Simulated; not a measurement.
**SiC with one C vacancy: an atom moving towards a vacancy**

How does the energy of SiC with one C vacancy (15 atoms in the cell, cell charge +4) change over two coordinates at once? A grid of runs gives the map.

The COD entry's cell or inner coordinates are ideal or old and differ from later refinements, so a difference from it is no clean test against experiment.

Computed with an electronic-structure code (DFT PBE, scalar-relativistic, plane waves, PAW, unless a step's input says otherwise).

**The experiment to reproduce.**

From “On-Demand CMOS-Compatible Fabrication of Ultrathin Self-Aligned SiC Nanowire Arrays”, 2018, pmc:6267454, for a powder of SiC: lattice constant a 4.3589 Å.

How close the calculation comes is told below.

### Step 1. The structure to begin with

It takes space group F-43m (No. 216, cubic). Conventional cell: a = 4.348 Å, b = 4.348 Å, c = 4.348 Å, α = 90.00°, β = 90.00°, γ = 90.00°. Around Si (site symmetry -43m) lie 4 C at 1.88 Å. Around C (site symmetry -43m) lie 4 Si at 1.88 Å.

Coordinates:

```cif
data_structure
_symmetry_space_group_name_H-M 'P 1'
_symmetry_Int_Tables_number 1
_cell_length_a 3.0745
_cell_length_b 3.0745
_cell_length_c 3.0745
_cell_angle_alpha 60.000
_cell_angle_beta 60.000
_cell_angle_gamma 60.000
_cell_volume 20.55
loop_
_atom_site_label
_atom_site_type_symbol
_atom_site_fract_x
_atom_site_fract_y
_atom_site_fract_z
_atom_site_occupancy
Si1 Si 0.00000 0.00000 0.00000 1
C1 C 0.75000 0.75000 0.75000 1
```

The structure comes from the Crystallography Open Database.

### Step 2. A first look at the start

File input.yaml:

```yaml
crystal:
  lattice:
    - [0.0, 2.174, 2.174]
    - [2.174, 0.0, 2.174]
    - [2.174, 2.174, 0.0]
  atoms:
    - { symbol: Si, position: [0.0, 0.0, 0.0] }
    - { symbol: C, position: [0.75, 0.75, 0.75] }
basis:
  ecutwfc: 420
kpoints:
  mp_grid: { grid: [8, 8, 8] }
hamiltonian:
  xc: pbe
  pseudopotentials: { kind: paw, paw: { folder: soft_1 } }
scf:
  occupations: { method: gaussian, width: 0.1 }
output:
  forces: true
  stress: true
  eigenvalues: true
```

Launch:

```console
dft run input.yaml --threads 4 --pin off --max-ram 8192MiB --backend cpu --events-out ev --progress --plain --runs-dir out
```

Output (excerpt; [...] marks lines left out):

```text
Warning: RAYON_NUM_THREADS=4 ignored (pool sized by the plan → 4); use --threads N
[...]
Pseudopotentials: kind: paw
Pseudopotential: Si, paw, valence charge 4, recommended cutoff 420 eV (normal), <dir>
Pseudopotential: C, paw, valence charge 4, recommended cutoff 420 eV (normal), <dir>
Functional definition: PBE
[...]
Crystal: 2 atoms, lattice volume = 20.550 Å³
Basis set: ecut = 420 eV, 411 PW (Γ), exchange–correlation on 48×48×48 points (8 copies of the dense FFT grid, shifted against one another)
Bands: 8, of which v1, the nominal top of the filled ones, is band 4 counted from 1 (3 counted from 0)
Symmetry: 24 space group operations
Space group: F-43m (ITA 216), of the structure as read, at distance tolerance 2.7e-5 Å
[...]
SCF iter   7: F=-887.154998 eV  HF=-887.154998 eV  |F-HF|=2.65e-10  |Δ(HF+E_count)|=   5.24e-8  Δρ=4.47e-6  dr2=2.00e-9  ethr=1.25e-9  ⟨swp⟩=4.0  Hψ=709  notcnv=0
[...]
SCF converged after 7 iterations
Free energy (F): -887.154998 eV
[...]
E sigma→0 (E₀):  -887.154998 eV
Fermi energy:    10.246079 eV
[...]
--- Forces (eV/Å), atoms counted from 1 ---
  atom   1  Si    -0.00000000     0.00000000    -0.00000000
  atom   2  C      0.00000000     0.00000000    -0.00000000
[...]
--- Stress (GPa, compression-positive) ---
        4.853186       0.000000      -0.000000
       -0.000000       4.853186       0.000000
       -0.000000       0.000000       4.853186
  P = ⅓ Tr σ = 4.8532 GPa (48.532 kbar)
--- Band table (eV; the first three rows and the last of 29) ---
  k-point 0: bands = ["-5.8930", "9.5697", "9.5697", "9.5697", "15.8549", "16.9228", "16.9228", "16.9228"]
[...]
```

Run time: 0.63 s. Hardware: 4 threads of Arm Neoverse N1, shared host; peak memory 0.25 GiB.

From the probe: pressure 4.9 GPa, largest force 0.00 eV/Å, gap on this mesh 1.35 eV. By this gap the next run takes a mesh of 12×12×12 and a smearing of 0.02 eV.

### Step 3. Relaxing cell and atoms

Edit input.yaml of step 2 so:

```diff
@@ -11,3 +11,3 @@
 kpoints:
-  mp_grid: { grid: [8, 8, 8] }
+  mp_grid: { grid: [12, 12, 12] }
 hamiltonian:
@@ -16,3 +16,3 @@
 scf:
-  occupations: { method: gaussian, width: 0.1 }
+  occupations: { method: gaussian, width: 0.02 }
 output:
@@ -21 +21,10 @@
   eigenvalues: true
+  write_density: true
+  write_potential: true
+  elf: true
+  volumetric_format: npy
+relax:
+  adjacent_minimum: "off"
+  f_tol: 0.005
+  max_steps: 80
+  cell: { stress_tol: 0.05 }
```

Launch:

```console
dft run input.yaml --threads 4 --pin off --max-ram 8192MiB --backend cpu --events-out ev --progress --plain --runs-dir out
```

Output:

```text
Warning: RAYON_NUM_THREADS=4 ignored (pool sized by the plan → 4); use --threads N
Engine: dft, aarch64-unknown-linux-gnu
[... 4 set-up lines as earlier in the session ...]
  parameter kappa = 0.804
  parameter beta = 0.06672455060314922
  exchange = pbe_x(kappa = kappa, mu = beta*pi^2/3)
  correlation = pbe_c(beta = beta)
Crystal: 2 atoms, lattice volume = 20.550 Å³
Basis set: ecut = 420 eV, 411 PW (Γ), exchange–correlation on 48×48×48 points (8 copies of the dense FFT grid, shifted against one another)
Bands: 8, of which v1, the nominal top of the filled ones, is band 4 counted from 1 (3 counted from 0)
[... 2 set-up lines as earlier in the session ...]
k-points: 72 of 1728 (time reversal used)
Non-local potential: Si, projectors of the file, l = 0: 2, l = 1: 2, l = 2: 1
Non-local potential: C, projectors of the file, l = 0: 2, l = 1: 2, l = 2: 1
PAW form: soft (Blöchl's): semilocal exchange-correlation on the pseudo side does not see the compensation charge
PAW one-centre angular grid: Si, 110 points (default); XC on 64 Gauss nodes
PAW one-centre angular grid: C, 110 points (default); XC on 64 Gauss nodes
Initial density: superposition of atomic densities (chi_scale 0.1, normalization cell, long waves kept (reshape's long-wave potential 0.00 eV rms))
Initial wavefunctions: pseudopotential atomic-orbital guess
Functional: x = pbe(κ = 0.804, μ = 0.2195149727645171), c = pbe(β = 0.06672455060314922)
SCF iter   1: F=—  HF=-888.672287 eV  |F-HF|=—  |Δ(HF+E_count)|=         —  Δρ=1.40e-1  dr2=4.89e0  ethr=3.10e-3  ⟨swp⟩=6.0  Hψ=4895  notcnv=0
preconditioner: auto → none  [insulator: Δε(μ)=3.279 eV  Ē_g=14.810 eV  σ=0.020 eV  W_gap=1.00  n_scr=0 (ndim 8)  ℏωp=23.2 eV  f_vac=0.000  D(μ)=0.00/eV (n_scr^D=0)  ε∞_Penn≈3.4]
SCF iter   2: F=—  HF=-887.233765 eV  |F-HF|=—  |Δ(HF+E_count)|=    1.44e0  Δρ=4.96e-2  dr2=3.13e-1  ethr=3.10e-3  ⟨swp⟩=3.1  Hψ=1991  notcnv=0
SCF iter   3: F=—  HF=-887.158236 eV  |F-HF|=—  |Δ(HF+E_count)|=   7.55e-2  Δρ=1.98e-2  dr2=4.17e-2  ethr=3.10e-3  ⟨swp⟩=2.3  Hψ=1197  notcnv=0
SCF iter   4: F=—  HF=-887.156085 eV  |F-HF|=—  |Δ(HF+E_count)|=   2.15e-3  Δρ=1.43e-3  dr2=2.78e-4  ethr=5.22e-4  ⟨swp⟩=2.0  Hψ=864  notcnv=0
SCF iter   5: F=—  HF=-887.156203 eV  |F-HF|=—  |Δ(HF+E_count)|=   1.18e-4  Δρ=2.17e-4  dr2=3.21e-6  ethr=3.48e-6  ⟨swp⟩=2.3  Hψ=870  notcnv=0
SCF iter   6: F=—  HF=-887.156217 eV  |F-HF|=—  |Δ(HF+E_count)|=   1.37e-5  Δρ=5.02e-5  dr2=2.53e-7  ethr=1.25e-9  ⟨swp⟩=11.1  Hψ=4498  notcnv=0
SCF iter   7: F=-887.156216 eV  HF=-887.156216 eV  |F-HF|=1.65e-10  |Δ(HF+E_count)|=   6.74e-8  Δρ=5.41e-6  dr2=2.93e-9  ethr=1.25e-9  ⟨swp⟩=7.3  Hψ=2616  notcnv=0
SCF 1 converged in 7 iterations: F = -887.156216 eV  dr2 = 2.93e-9
relax step   1: F+E_penalty+E_count = -887.15621646 eV  Δ(F+E_penalty+E_count) = +0.000e0 eV  max|allowed force component| = 3.701e-16 eV/Å  Δτ_max = 0.0000 Å  P = +4.847 GPa  Ω = 20.550 Å³  (7 SCF iters, dr2 threshold 1.00e-7 eV, accepted)
Crystal: 2 atoms, lattice volume = 20.784 Å³
Initial density: handed on by an earlier stage of this run
Initial wavefunctions: those handed on with the density
iter 1 solved again at ethr=2.56e-5 eV; its pass at ethr=3.10e-3 eV (dr2=2.05e-3 eV) is discarded
SCF iter   1: F=—  HF=-887.161798 eV  |F-HF|=—  |Δ(HF+E_count)|=         —  Δρ=2.77e-3  dr2=2.00e-3  ethr=2.56e-5  ⟨swp⟩=1.1  Hψ=5098  notcnv=0
preconditioner: auto → none  [insulator: Δε(μ)=1.330 eV  Ē_g=13.995 eV  σ=0.020 eV  W_gap=1.00  n_scr=0 (ndim 8)  ℏωp=23.0 eV  f_vac=0.000  D(μ)=0.00/eV (n_scr^D=0)  ε∞_Penn≈3.7]
SCF iter   2: F=—  HF=-887.161202 eV  |F-HF|=—  |Δ(HF+E_count)|=   5.96e-4  Δρ=7.27e-4  dr2=9.07e-5  ethr=2.50e-5  ⟨swp⟩=2.5  Hψ=1118  notcnv=0
SCF iter   3: F=—  HF=-887.161181 eV  |F-HF|=—  |Δ(HF+E_count)|=   2.03e-5  Δρ=2.23e-4  dr2=8.92e-6  ethr=1.13e-6  ⟨swp⟩=2.6  Hψ=847  notcnv=0
SCF iter   4: F=-887.161180 eV  HF=-887.161180 eV  |F-HF|=5.28e-8  |Δ(HF+E_count)|=   1.06e-6  Δρ=2.71e-5  dr2=1.05e-7  ethr=2.50e-9  ⟨swp⟩=6.7  Hψ=3372  notcnv=0
SCF 2 converged in 4 iterations: F = -887.161180 eV  dr2 = 1.05e-7
relax step   2: F+E_penalty+E_count = -887.16118043 eV  Δ(F+E_penalty+E_count) = -4.964e-3 eV  max|allowed force component| = 1.596e-16 eV/Å  Δτ_max = 0.0000 Å  P = +2.259 GPa  Ω = 20.784 Å³  energy of the carried Pulay correction = -2.090e-4 eV  (4 SCF iters, dr2 threshold 2.00e-7 eV, accepted)
Crystal: 2 atoms, lattice volume = 20.993 Å³
iter 1 solved again at ethr=1.99e-5 eV; its pass at ethr=3.10e-3 eV (dr2=1.59e-3 eV) is discarded
SCF iter   1: F=—  HF=-887.162972 eV  |F-HF|=—  |Δ(HF+E_count)|=         —  Δρ=2.41e-3  dr2=1.55e-3  ethr=1.99e-5  ⟨swp⟩=1.2  Hψ=5060  notcnv=0
preconditioner: auto → none  [insulator: Δε(μ)=1.343 eV  Ē_g=13.905 eV  σ=0.020 eV  W_gap=1.00  n_scr=0 (ndim 8)  ℏωp=22.9 eV  f_vac=0.000  D(μ)=0.00/eV (n_scr^D=0)  ε∞_Penn≈3.7]
SCF iter   2: F=—  HF=-887.162516 eV  |F-HF|=—  |Δ(HF+E_count)|=   4.57e-4  Δρ=6.56e-4  dr2=7.45e-5  ethr=1.94e-5  ⟨swp⟩=2.4  Hψ=1109  notcnv=0
SCF iter   3: F=—  HF=-887.162500 eV  |F-HF|=—  |Δ(HF+E_count)|=   1.62e-5  Δρ=2.03e-4  dr2=7.48e-6  ethr=9.31e-7  ⟨swp⟩=2.6  Hψ=849  notcnv=0
SCF iter   4: F=-887.162499 eV  HF=-887.162499 eV  |F-HF|=5.08e-8  |Δ(HF+E_count)|=   6.41e-7  Δρ=2.52e-5  dr2=9.21e-8  ethr=2.50e-9  ⟨swp⟩=6.6  Hψ=3334  notcnv=0
SCF 3 converged in 4 iterations: F = -887.162499 eV  dr2 = 9.21e-8
relax step   3: F+E_penalty+E_count = -887.16249895 eV  Δ(F+E_penalty+E_count) = -1.319e-3 eV  max|allowed force component| = 8.558e-17 eV/Å  Δτ_max = 0.0000 Å  P = +0.066 GPa  Ω = 20.993 Å³  energy of the carried Pulay correction = -3.934e-4 eV  (4 SCF iters, dr2 threshold 2.00e-7 eV, accepted)
Crystal: 2 atoms, lattice volume = 20.999 Å³
iter 1 solved again at ethr=2.30e-8 eV; its pass at ethr=3.10e-3 eV (dr2=1.84e-6 eV) is discarded
SCF iter   1: F=—  HF=-887.162488 eV  |F-HF|=—  |Δ(HF+E_count)|=         —  Δρ=7.97e-5  dr2=1.80e-6  ethr=2.30e-8  ⟨swp⟩=1.0  Hψ=5021  notcnv=0
preconditioner: auto → none  [insulator: Δε(μ)=1.373 eV  Ē_g=13.912 eV  σ=0.020 eV  W_gap=1.00  n_scr=0 (ndim 8)  ℏωp=22.9 eV  f_vac=0.000  D(μ)=0.00/eV (n_scr^D=0)  ε∞_Penn≈3.7]
SCF iter   2: F=—  HF=-887.162495 eV  |F-HF|=—  |Δ(HF+E_count)|=   6.49e-6  Δρ=2.98e-5  dr2=1.27e-7  ethr=2.25e-8  ⟨swp⟩=2.6  Hψ=847  notcnv=0
SCF iter   3: F=—  HF=-887.162495 eV  |F-HF|=—  |Δ(HF+E_count)|=   4.51e-9  Δρ=1.19e-5  dr2=2.37e-8  ethr=1.38e-10  ⟨swp⟩=7.5  Hψ=2707  notcnv=0
SCF iter   4: F=-887.162495 eV  HF=-887.162495 eV  |F-HF|=1.26e-9  |Δ(HF+E_count)|=   9.41e-9  Δρ=4.63e-6  dr2=3.81e-9  ethr=1.38e-10  ⟨swp⟩=7.0  Hψ=2496  notcnv=0
SCF 4 converged in 4 iterations: F = -887.162495 eV  dr2 = 3.81e-9
relax step   4: F+E_penalty+E_count = -887.16249468 eV  Δ(F+E_penalty+E_count) = +4.263e-6 eV  max|allowed force component| = 1.180e-16 eV/Å  Δτ_max = 0.0000 Å  P = +0.001 GPa  Ω = 20.999 Å³  energy of the carried Pulay correction = -3.990e-4 eV  (4 SCF iters, dr2 threshold 1.10e-8 eV, accepted)
Initial wavefunctions: pseudopotential atomic-orbital guess (no wavefunctions were taken with the density)
iter 1 solved again at ethr=5.79e-8 eV; its pass at ethr=3.10e-3 eV (dr2=4.63e-6 eV) is discarded
SCF iter   1: F=—  HF=-887.162941 eV  |F-HF|=—  |Δ(HF+E_count)|=         —  Δρ=6.15e-5  dr2=9.68e-8  ethr=5.79e-8  ⟨swp⟩=3.1  Hψ=6788  notcnv=0
SCF iter   2: F=—  HF=-887.162949 eV  |F-HF|=—  |Δ(HF+E_count)|=   7.98e-6  Δρ=3.10e-5  dr2=2.43e-8  ethr=1.21e-9  ⟨swp⟩=2.5  Hψ=870  notcnv=0
SCF iter   3: F=—  HF=-887.162949 eV  |F-HF|=—  |Δ(HF+E_count)|=   2.22e-7  Δρ=6.54e-6  dr2=4.74e-9  ethr=3.04e-10  ⟨swp⟩=2.0  Hψ=864  notcnv=0
SCF iter   4: F=—  HF=-887.162949 eV  |F-HF|=—  |Δ(HF+E_count)|=   4.31e-9  Δρ=6.22e-7  dr2=2.17e-11  ethr=5.93e-11  ⟨swp⟩=2.3  Hψ=825  notcnv=0
SCF iter   5: F=-887.162949 eV  HF=-887.162949 eV  |F-HF|=1.14e-13  |Δ(HF+E_count)|=  3.64e-11  Δρ=9.05e-8  dr2=1.09e-12  ethr=1.00e-12  ⟨swp⟩=5.0  Hψ=2036  notcnv=0
SCF 5 converged in 5 iterations: F = -887.162949 eV  dr2 = 1.09e-12
relax step   5: F+E_penalty+E_count = -887.16294903 eV  Δ(F+E_penalty+E_count) = -4.543e-4 eV  max|allowed force component| = 1.411e-16 eV/Å  Δτ_max = 0.0000 Å  P = +0.038 GPa  Ω = 20.999 Å³  stress off target by 3.82e-2 GPa  SCF on the basis re-selected at this cell (its energy is not comparable with the rows above)  (5 SCF iters)
basis re-selected at this cell: Δ(F+E_penalty+E_count) = -4.543e-4 eV, ΔP = +0.037 GPa vs the last step (what re-selecting the basis moved, of the pressure what is left beyond the Pulay correction that the steps carried, after the strain that the cell walked since its last selection, with what the two solves' SCF thresholds leave and, on support functions, any second-order correction that the steps lacked; it is no measure of the basis error at this ecutwfc). This SCF's stress stands 3.82e-2 GPa from its target on what of the cell is left free (relax.cell.stress_tol is 5.00e-2 GPa) and its largest allowed force component is 1.41e-16 eV/Å (relax.f_tol is 5.00e-3 eV/Å): within both
SCF converged after 5 iterations
Free energy (F): -887.162949 eV
Harris-Foulkes:  -887.162949 eV  (|F-HF|=1.14e-13)
Internal energy: -887.162949 eV  (E = F + TS)
E sigma→0 (E₀):  -887.162949 eV
Fermi energy:    9.983406 eV
--- Per-component energies (eV) ---
  E_band       = 27.510806
  E_kinetic    = 132.571518
  E_local      = -96.356045  (includes V_loc(G=0)·N_el)
  E_nonlocal   = 45.011252
  E_hartree    = 31.975572
  E_xc         = -105.403081
  E_vxc        = -108.350517  (∫ρ·V_xc dr)
  E_paw        = -611.573290  (= ΣΔE_a)
  E_vpaw       = -9.316591  (= ΣTr[D̂ρ^β])
  E_aug_tail   = 0.000052  (compensation charges beyond the density's cutoff)
  E_ewald      = -283.388927
  E_smearing   = -0.000000  (= −TS)
  E_closure    = -0.000000  (closes the sum)
  Σ components = -887.162949   (vs F -887.162949, Δ=0.00e0)
--- Forces (eV/Å), atoms counted from 1 ---
  atom   1  Si    -0.00000000     0.00000000     0.00000000
  atom   2  C      0.00000000    -0.00000000    -0.00000000
  max |Σ_I F_I| component: 9.71e-17 eV/Å
--- Stress (GPa, compression-positive) ---
        0.038189       0.000000       0.000000
        0.000000       0.038189       0.000000
       -0.000000       0.000000       0.038189
  P = ⅓ Tr σ = 0.0382 GPa (0.382 kbar)
--- Band table (eV; the first three rows and the last of 72) ---
  k-point 0: bands = ["-5.9956", "9.2967", "9.2967", "9.2967", "15.3306", "16.5014", "16.5014", "16.5014"]
  k-point 1: bands = ["-5.8614", "8.5702", "9.2020", "9.2020", "15.5888", "16.6384", "16.6752", "16.6752"]
  k-point 2: bands = ["-5.4630", "6.9346", "8.9673", "8.9673", "15.4928", "17.0161", "17.0161", "17.4988"]
  k-point 71: bands = ["-0.8231", "2.2914", "4.3732", "4.6640", "14.4840", "18.5891", "18.6083", "19.0024"]
--- Relaxed structure (4 steps of the walk, 4 accepted, 1 SCFs on fresh bases) ---
  F+E_penalty+E_count = -887.16294903 eV   max|allowed force component| = 1.411e-16 eV/Å   (the final SCF, on the basis selected at the relaxed cell)
  cell:  # Å, volume = 20.9990 Å³
    - [4.784872799641015e-34, 2.189725134824703, 2.189725134824703]
    - [2.189725134824703, 2.60660125557815e-33, 2.189725134824703]
    - [2.189725134824703, 2.189725134824703, 3.683794749407484e-33]
  atoms:
    - { symbol: Si, position: [3.5251132645082224e-34, -1.7533285870590636e-34, -4.300269060892229e-34] }
    - { symbol: C, position: [0.75, 0.75, 0.75] }
```

Run time: 5.1 s. Hardware: 4 threads of Arm Neoverse N1, shared host; peak memory 0.29 GiB.

Step by step:

| step | E - E(step 1) (eV/cell) | largest force component (eV/Å) | pressure (GPa) | volume (Å³) |
| --- | --- | --- | --- | --- |
| 1 | 0.0000 | 0.0000 | 4.85 | 20.55 |
| 2 | -0.0050 | 0.0000 | 2.26 | 20.78 |
| 3 | -0.0063 | 0.0000 | 0.07 | 20.99 |
| 4 | -0.0063 | 0.0000 | 0.00 | 21.00 |
| 5 | -0.0067 | 0.0000 | 0.04 | 21.00 |

Step 1 is the start. Step 5 repeats the geometry before it on a plane-wave basis chosen anew for that cell, so its energy need not be comparable with the rows above.

Lengths and angles in the start's conventional setting:

|  | before | after | change |
| --- | --- | --- | --- |
| a (Å) | 4.348 | 4.379 | +0.7 % |
| b (Å) | 4.348 | 4.379 | +0.7 % |
| c (Å) | 4.348 | 4.379 | +0.7 % |
| volume (Å³/atom) | 10.27 | 10.50 | +2.2 % |
| shortest distance (Å) | 1.883 | 1.896 | +0.7 % |
| space group (0.01 Å) | F-43m | F-43m | same |

Forces and stress were held to the start's 24 operations: a distortion of lower symmetry was not tested.

Axes a, b and c in the maps are those of this run's conventional cell (a, b, c = 4.379, 4.379, 4.379 Å).

Density in a lattice plane of the grid's cell (edges 4.38 and 4.38 Å, at 0.000 of the third edge), which holds Si.

Values in e/Å³, 12 rows by 12 columns:
```
0.21 0.30 0.39 0.28 0.16 0.09 0.07 0.09 0.16 0.28 0.39 0.30
0.33 0.39 0.41 0.33 0.23 0.16 0.13 0.16 0.23 0.33 0.41 0.39
0.26 0.28 0.33 0.34 0.33 0.28 0.26 0.28 0.33 0.34 0.33 0.28
0.13 0.16 0.23 0.33 0.41 0.39 0.33 0.39 0.41 0.33 0.23 0.16
0.07 0.09 0.16 0.28 0.39 0.30 0.21 0.30 0.39 0.28 0.16 0.09
0.05 0.07 0.13 0.26 0.33 0.21 0.13 0.21 0.33 0.26 0.13 0.07
0.07 0.09 0.16 0.28 0.39 0.30 0.21 0.30 0.39 0.28 0.16 0.09
0.13 0.16 0.23 0.33 0.41 0.39 0.33 0.39 0.41 0.33 0.23 0.16
0.26 0.28 0.33 0.34 0.33 0.28 0.26 0.28 0.33 0.34 0.33 0.28
0.33 0.39 0.41 0.33 0.23 0.16 0.13 0.16 0.23 0.33 0.41 0.39
0.21 0.30 0.39 0.28 0.16 0.09 0.07 0.09 0.16 0.28 0.39 0.30
0.13 0.21 0.33 0.26 0.13 0.07 0.05 0.07 0.13 0.26 0.33 0.21
```
Columns run along the first of these edges and rows up along the second, over one cell in 12 and 12 even steps from the bottom left corner. Atoms in the plane (fractional): Si at (0.00, 0.00), Si at (0.50, 0.50).

ELF in the same plane.

Ten even steps from ' ' (0.02) to '@' (0.72):
```
==----==****++--::              ::--++****==----
----++##%%%%**++--..          ..--++**%%%%##++--
==++##@@@@@@%%**==--::......::--==**%%@@@@@@##++
++**##@@@@@@%%##**++==--::--==++**##%%@@@@@@##**
==++**##%%%%%%%%%%##**++==++**##%%%%%%%%%%##**++
::--==++**##%%@@@@@@##**++**##@@@@@@%%##**++==--
....::--==**%%@@@@@@##++==++##@@@@@@%%**==--::..
      ..--++**%%%%##++------++##%%%%**++--..    
        ::--++****==----==----==****++--::      
        ..::==++==----==**==----==++==::..      
        ::--++****==----==----==****++--::      
      ..--++**%%%%##++------++##%%%%**++--..    
....::--==**%%@@@@@@##++==++##@@@@@@%%**==--::..
::--==++**##%%@@@@@@##**++**##@@@@@@%%##**++==--
==++**##%%%%%%%%%%##**++==++**##%%%%%%%%%%##**++
++**##@@@@@@%%##**++==--::--==++**##%%@@@@@@##**
==++##@@@@@@%%**==--::......::--==**%%@@@@@@##++
----++##%%%%**++--..          ..--++**%%%%##++--
==----==****++--::              ::--++****==----
**==----==++==::..              ..::==++==----==
```
Columns run along the first of these edges and rows up along the second, over one cell in 24 and 20 even steps from the bottom left corner. Atoms in the plane (fractional): Si at (0.00, 0.00), Si at (0.50, 0.50).

Both are smooth fields of the valence electrons: close to the nuclei they are not physical.

Outside the cores ELF peaks at 0.93 on the C–Si line, 0.9 Å from C.

(Part 1 of 3 ends here.)
